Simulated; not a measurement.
# CH7Al2B: single points with varied inputs, part 2 of 2

Gaussian basis; the settings change from run to run.

### 6 wB97M-V/cc-pVTZ-DK

Options: a grid of angular degree 11, a point charge of 2.00 e beside it.

Input file in.yaml:

```yaml
crystal:
  periodic: [false, false, false]
  atoms:
    - {symbol: C, position_ang: [-2.177163, 0.297361, -0.214198]}
    - {symbol: B, position_ang: [-0.980396, 0.315721, 0.786046]}
    - {symbol: Al, position_ang: [0.801068, -0.833749, 0.682544]}
    - {symbol: Al, position_ang: [2.888000, -0.121864, -0.680604]}
    - {symbol: H, position_ang: [-2.036341, 1.204802, -0.826459]}
    - {symbol: H, position_ang: [-2.241257, -0.545240, -0.904094]}
    - {symbol: H, position_ang: [-3.144710, 0.442882, 0.276788]}
    - {symbol: H, position_ang: [-1.055605, 1.140231, 1.665229]}
    - {symbol: H, position_ang: [0.883800, -2.205405, 1.508493]}
    - {symbol: H, position_ang: [4.041739, 0.795623, -0.065288]}
    - {symbol: H, position_ang: [3.086365, -0.547562, -2.207857]}
basis:
  gaussian: {orbitals: cc-pVTZ-DK, final_grid: {core_spheres: 5, valence_spheres: 4, degree: 11}, point_charges: [{charge: 2.00, position_ang: [7.659, -0.356, -0.441]}]}
hamiltonian: {xc: {name: wB97M-V}}
output: {forces: true}
```

Launch:

```
> dft run in.yaml --threads 2 --pin off --events-out ev --progress --plain --max-ram 4352MiB
```

The log of the run, cut to the lines that bear on the results:

```text
Functional definition: wB97M-V
  name "wB97M-V"
  cite "Mardirossian & Head-Gordon, J. Chem. Phys. 144, 214110 (2016) doi:10.1063/1.4952647"
  cite "Becke, J. Chem. Phys. 107, 8554 (1997) doi:10.1063/1.475007"
  cite "Vydrov & Van Voorhis, J. Chem. Phys. 133, 244103 (2010) doi:10.1063/1.3521275"
  # Of w^i u^j: cxij and so on, Table III.
[...]
  gx(w, u) = 1 - cx + cx01*u + cx10*w
  gss(w, u) = css00 + css04*u^4 + css10*w + css20*w^2 + css43*w^4*u^3
  gos(w, u) = cos00 + cos10*w + (cos20 + cos21*u)*w^2 + (cos60 + cos61*u)*w^6
[...]
      + integral(e_c_pw_mod_opposite_spin*gos(b97_w_opposite, b97_u_opposite)) + vv10(b, c)
1338 factors; their error is unknown
351 factors; integrals over basis functions are off by at most 1.5e-5 eV
[...]
Atom 1 at    -0.980396     0.315721     0.786046 Å, force    -0.215509     0.491581    -0.046812 eV/Å
Atom 2 at     0.801068    -0.833749     0.682544 Å, force    -0.315041    -0.158714     0.260782 eV/Å
Atom 3 at     2.888000    -0.121864    -0.680604 Å, force    -0.965850    -0.263303    -0.058291 eV/Å
Atom 4 at    -2.036341     1.204802    -0.826459 Å, force     0.021328    -0.019690     0.036778 eV/Å
Atom 5 at    -2.241257    -0.545240    -0.904094 Å, force     0.020321     0.096573     0.031327 eV/Å
Atom 6 at    -3.144710     0.442882     0.276788 Å, force     0.147269     0.015356    -0.056945 eV/Å
Atom 7 at    -1.055605     1.140231     1.665229 Å, force     0.126234    -0.257500    -0.126951 eV/Å
Atom 8 at     0.883800    -2.205405     1.508493 Å, force     0.223735     0.168741    -0.192078 eV/Å
Atom 9 at     4.041739     0.795623    -0.065288 Å, force     0.998656    -0.063818     0.034924 eV/Å
Atom 10 at     3.086365    -0.547562    -2.207857 Å, force     0.474122     0.049400     0.081946 eV/Å
Dipole moment:    -1.277019     0.015251     0.114738 e Å
```

Run time: 12 s. Hardware: 2 threads of Intel Xeon Platinum 8175M at 2.50GHz, shared host; peak memory 0.67 GiB.

Largest force 1.003 eV/Å, dipole 6.16 D.

### 7 wB97X/6-31++G**

in.yaml: that of step 6 with these lines changed.

```diff
@@ -15,4 +15,3 @@
 basis:
-  gaussian: {orbitals: cc-pVTZ-DK, final_grid: {core_spheres: 5, valence_spheres: 4, degree: 11}, point_charges: [{charge: 2.00, position_ang: [7.659, -0.356, -0.441]}]}
-hamiltonian: {xc: {name: wB97M-V}}
-output: {forces: true}
+  gaussian: {orbitals: "6-31++G**"}
+hamiltonian: {xc: {name: wB97X}}
```

The command is unchanged.

The log of the run, cut to the lines that bear on the results:

```text
Functional definition: wB97X
  name "wB97X"
  cite "Chai & Head-Gordon, J. Chem. Phys. 128, 084106 (2008) doi:10.1063/1.2834918"
  cite "Becke, J. Chem. Phys. 107, 8554 (1997) doi:10.1063/1.475007"
[...]
  # The coefficients of nought are those of the uniform gas.
[...]
      + exact_x_lr(omega)
[...]
      + integral(e_c_pw_opposite_spin*poly(b97_u_opposite, 1, cos1, cos2, cos3, cos4))
1259 factors; their error is unknown
347 factors; integrals over basis functions are off by at most 2.5e-5 eV
[...]
mean field -15018.20868317 eV, -551.9089893989 hartree, gradient 3.6e-5 eV, S^2 0.000000; 0 other end points of the search recorded, 0 dependent functions left out
reference -15018.20859986 eV, -551.9089863376 hartree; 22, 22 occupied and 104, 104 virtual orbitals, 1259 factors
Total energy: -15018.20859986 eV, -551.9089863376 hartree
```

Wall time 7 s (2 threads of Intel Xeon Platinum 8175M at 2.50GHz, shared host).

### 8 CAM-B3LYP/aug-cc-pVTZ

This run has charge -1, multiplicity 2, D4 dispersion.

in.yaml: that of step 7 with these lines changed.

```diff
@@ -15,3 +15,6 @@
 basis:
-  gaussian: {orbitals: "6-31++G**"}
-hamiltonian: {xc: {name: wB97X}}
+  gaussian: {orbitals: aug-cc-pVTZ}
+total_charge: -1
+magnetization: {spin_polarized: true, initial_magnetization: 1}
+hamiltonian: {xc: {name: CAM-B3LYP}, dispersion: d4}
+output: {forces: true}
```

The command is unchanged.

The log of the run, cut to the lines that bear on the results:

```text
Functional definition: CAM-B3LYP
  name "CAM-B3LYP"
  cite "Yanai, Tew & Handy, Chem. Phys. Lett. 393, 51 (2004) doi:10.1016/j.cplett.2004.06.011"
  cite "Iikura, Tsuneda, Yanai & Hirao, J. Chem. Phys. 115, 3540 (2001) doi:10.1063/1.1383587"
  cite "Becke, Phys. Rev. A 38, 3098 (1988) doi:10.1103/PhysRevA.38.3098"
  cite "Lee, Yang & Parr, Phys. Rev. B 37, 785 (1988) doi:10.1103/PhysRevB.37.785"
  cite "Vosko, Wilk & Nusair, Can. J. Phys. 58, 1200 (1980) doi:10.1139/p80-159"
[...]
  # Exact exchange under (alpha + beta erf(omega r))/r, Becke's under what is left of 1/r.
[...]
1590 factors; their error is unknown
722 factors; integrals over basis functions are off by at most 3.6e-5 eV
[...]
mean field -15020.08511605 eV, -551.9779470355 hartree, gradient 1.0e-5 eV, S^2 0.766603; 6 other end points of the search recorded, 0 dependent functions left out
[...]
Atom 1 at    -0.980396     0.315721     0.786046 Å, force     0.564603    -0.477681     0.438280 eV/Å
Atom 2 at     0.801068    -0.833749     0.682544 Å, force     0.257843     0.316100    -0.284467 eV/Å
Atom 3 at     2.888000    -0.121864    -0.680604 Å, force    -0.340744    -0.227399     0.314411 eV/Å
Atom 4 at    -2.036341     1.204802    -0.826459 Å, force    -0.137662    -0.180982    -0.018848 eV/Å
Atom 5 at    -2.241257    -0.545240    -0.904094 Å, force     0.000990    -0.001526     0.049090 eV/Å
Atom 6 at    -3.144710     0.442882     0.276788 Å, force    -0.002472    -0.077638     0.003698 eV/Å
Atom 7 at    -1.055605     1.140231     1.665229 Å, force    -0.025528     0.124103    -0.094396 eV/Å
Atom 8 at     0.883800    -2.205405     1.508493 Å, force    -0.176248    -0.213971     0.178667 eV/Å
Atom 9 at     4.041739     0.795623    -0.065288 Å, force     0.072624     0.181861    -0.009547 eV/Å
Atom 10 at     3.086365    -0.547562    -2.207857 Å, force     0.000270     0.058540    -0.179761 eV/Å
Dipole moment:    -1.209848    -0.112740     0.231941 e Å
```

Run time: 2.4 min. Hardware: 2 threads of Intel Xeon Platinum 8175M at 2.50GHz, shared host; peak memory 1.6 GiB.

Largest force 0.860 eV/Å, ⟨S²⟩ 0.767.

### 9 SPW92/def2-SVP

This run has multiplicity 3.

in.yaml: that of step 8 with these lines changed.

```diff
@@ -15,6 +15,4 @@
 basis:
-  gaussian: {orbitals: aug-cc-pVTZ}
-total_charge: -1
-magnetization: {spin_polarized: true, initial_magnetization: 1}
-hamiltonian: {xc: {name: CAM-B3LYP}, dispersion: d4}
-output: {forces: true}
+  gaussian: {orbitals: def2-SVP}
+magnetization: {spin_polarized: true, initial_magnetization: 2}
+hamiltonian: {xc: {name: SPW92}}
```

Same command.

The log of the run:

```text
Functional definition: SPW92
  name "SPW92"
  cite "Dirac, Proc. Camb. Phil. Soc. 26, 376 (1930) doi:10.1017/S0305004100016108"
  cite "Slater, Phys. Rev. 81, 385 (1951) doi:10.1103/PhysRev.81.385"
  cite "Perdew & Wang, Phys. Rev. B 45, 13244 (1992) doi:10.1103/PhysRevB.45.13244"
  exchange = slater_x
  correlation = pw_c
1104 factors; their error is unknown
mean field evaluation 1: about -14918.4082 eV, gradient 4.7e1 eV
mean field evaluation 2: about -14709.2956 eV, gradient 1.3e2 eV
mean field evaluation 4: about -14922.2967 eV, gradient 3.0e1 eV
mean field evaluation 8: about -14934.6393 eV, gradient 7.0e-1 eV
mean field evaluation 16: about -14934.5975 eV, gradient 2.5e-3 eV
mean field evaluation 32: about -14933.1176 eV, gradient 5.5e0 eV
mean field evaluation 64: about -14934.4153 eV, gradient 1.3e0 eV
mean field -14934.59753048 eV, -548.8363362115 hartree, gradient 4.7e-6 eV, S^2 2.003111; 8 other end points of the search recorded, 0 dependent functions left out
reference -14934.59757556 eV, -548.8363378682 hartree; 23, 21 occupied and 76, 78 virtual orbitals, 1104 factors
Total energy: -14934.59757556 eV, -548.8363378682 hartree
```

It took 3.7 s on 2 threads of Intel Xeon Platinum 8175M at 2.50GHz, shared host.

⟨S²⟩ 2.003.

### 10 r2SCAN/def2-mTZVPP

Options: D3(BJ) with three-body dispersion, high accuracy.

in.yaml: that of step 9 with these lines changed.

```diff
@@ -15,4 +15,5 @@
 basis:
-  gaussian: {orbitals: def2-SVP}
-magnetization: {spin_polarized: true, initial_magnetization: 2}
-hamiltonian: {xc: {name: SPW92}}
+  gaussian: {orbitals: def2-mTZVPP}
+hamiltonian: {xc: {name: r2SCAN}, dispersion: d3bjatm}
+accuracy: high
+output: {forces: true}
```

Launched as before.

The log of the run, cut to the lines that bear on the results:

```text
Functional definition: r2SCAN
  name "r2SCAN"
  cite "Furness, Kaplan, Ning, Perdew & Sun, J. Phys. Chem. Lett. 11, 8208 (2020) doi:10.1021/acs.jpclett.0c02405"
  cite "Furness, Kaplan, Ning, Perdew & Sun, J. Phys. Chem. Lett. 11, 9248 (2020) doi:10.1021/acs.jpclett.0c03077"
  parent r2scan
[...]
2577 factors; integrals over basis functions are off by at most 4.1e-8 eV
[...]
mean field -15017.28332368 eV, -551.8749830651 hartree, gradient 3.8e-8 eV, S^2 0.000000; 0 other end points of the search recorded, 0 dependent functions left out
[...]
reference -15017.28332500 eV, -551.8749831135 hartree; 22, 22 occupied and 95, 95 virtual orbitals, 2577 factors
Total energy: -15017.33686830 eV, -551.8769507936 hartree
Atom 0 at    -2.177163     0.297361    -0.214198 Å, force     0.027974    -0.014175     0.013620 eV/Å
Atom 1 at    -0.980396     0.315721     0.786046 Å, force     0.036703    -0.008073     0.054624 eV/Å
Atom 2 at     0.801068    -0.833749     0.682544 Å, force     0.041432     0.010179    -0.031879 eV/Å
Atom 3 at     2.888000    -0.121864    -0.680604 Å, force    -0.024436    -0.023681     0.025540 eV/Å
Atom 4 at    -2.036341     1.204802    -0.826459 Å, force    -0.017324     0.019884    -0.022771 eV/Å
Atom 5 at    -2.241257    -0.545240    -0.904094 Å, force    -0.013839    -0.012482    -0.029059 eV/Å
Atom 6 at    -3.144710     0.442882     0.276788 Å, force    -0.038376     0.012841     0.000694 eV/Å
Atom 7 at    -1.055605     1.140231     1.665229 Å, force    -0.008155     0.004959    -0.008417 eV/Å
Atom 8 at     0.883800    -2.205405     1.508493 Å, force     0.001163     0.004619    -0.001139 eV/Å
Atom 9 at     4.041739     0.795623    -0.065288 Å, force    -0.009328    -0.006648    -0.015641 eV/Å
Atom 10 at     3.086365    -0.547562    -2.207857 Å, force     0.004185     0.012578     0.014427 eV/Å
Dipole moment:    -0.231487     0.061223    -0.055701 e Å
```

Wall time 12 s (2 threads of Intel Xeon Platinum 8175M at 2.50GHz, shared host).

Largest force 0.066 eV/Å, dipole 1.18 D.

### 11 The runs in one table

```
                level  charge  multiplicity               geometry  functions  energy (eV)     time
      B3LYP/6-31++G**       0             1  relaxed, point charge        126   -15044.228      9 s
         B97/def2-SVP       0             3                 shaken         99   -15007.833     23 s
    wB97M-V/6-31++G**       1             2                 shaken        126   -15007.635  2.1 min
      wPBEh/6-31++G**       0             1                relaxed        126   -15011.188      7 s
   wB97M-V/cc-pVTZ-DK       0             1  relaxed, point charge        226   -15043.019     12 s
      wB97X/6-31++G**       0             1                relaxed        126   -15018.209      7 s
CAM-B3LYP/aug-cc-pVTZ      -1             2                relaxed        353   -15020.273  2.4 min
       SPW92/def2-SVP       0             3                relaxed         99   -14934.598    3.7 s
   r2SCAN/def2-mTZVPP       0             1                relaxed        117   -15017.337     12 s
```

### 12 Results

What follows sums up all 2 parts.

```
                                         quantity                           value
                                             runs                               9
                                         quickest           SPW92/def2-SVP, 3.7 s
                                          slowest  CAM-B3LYP/aug-cc-pVTZ, 2.4 min
spread of total energies, same state and geometry                          7.0 eV
                  dipole, same state and geometry                  1.18 to 1.30 D
```

**Reading.** CAM-B3LYP/aug-cc-pVTZ took 39 times as long as SPW92/def2-SVP. The jobs differ in tasks and options as well as level. At the PBE0-D4/def2-TZVP geometry and in the same state, runs without warnings or point charges leave forces up to 0.09 eV/Å (wPBEh/6-31++G**).
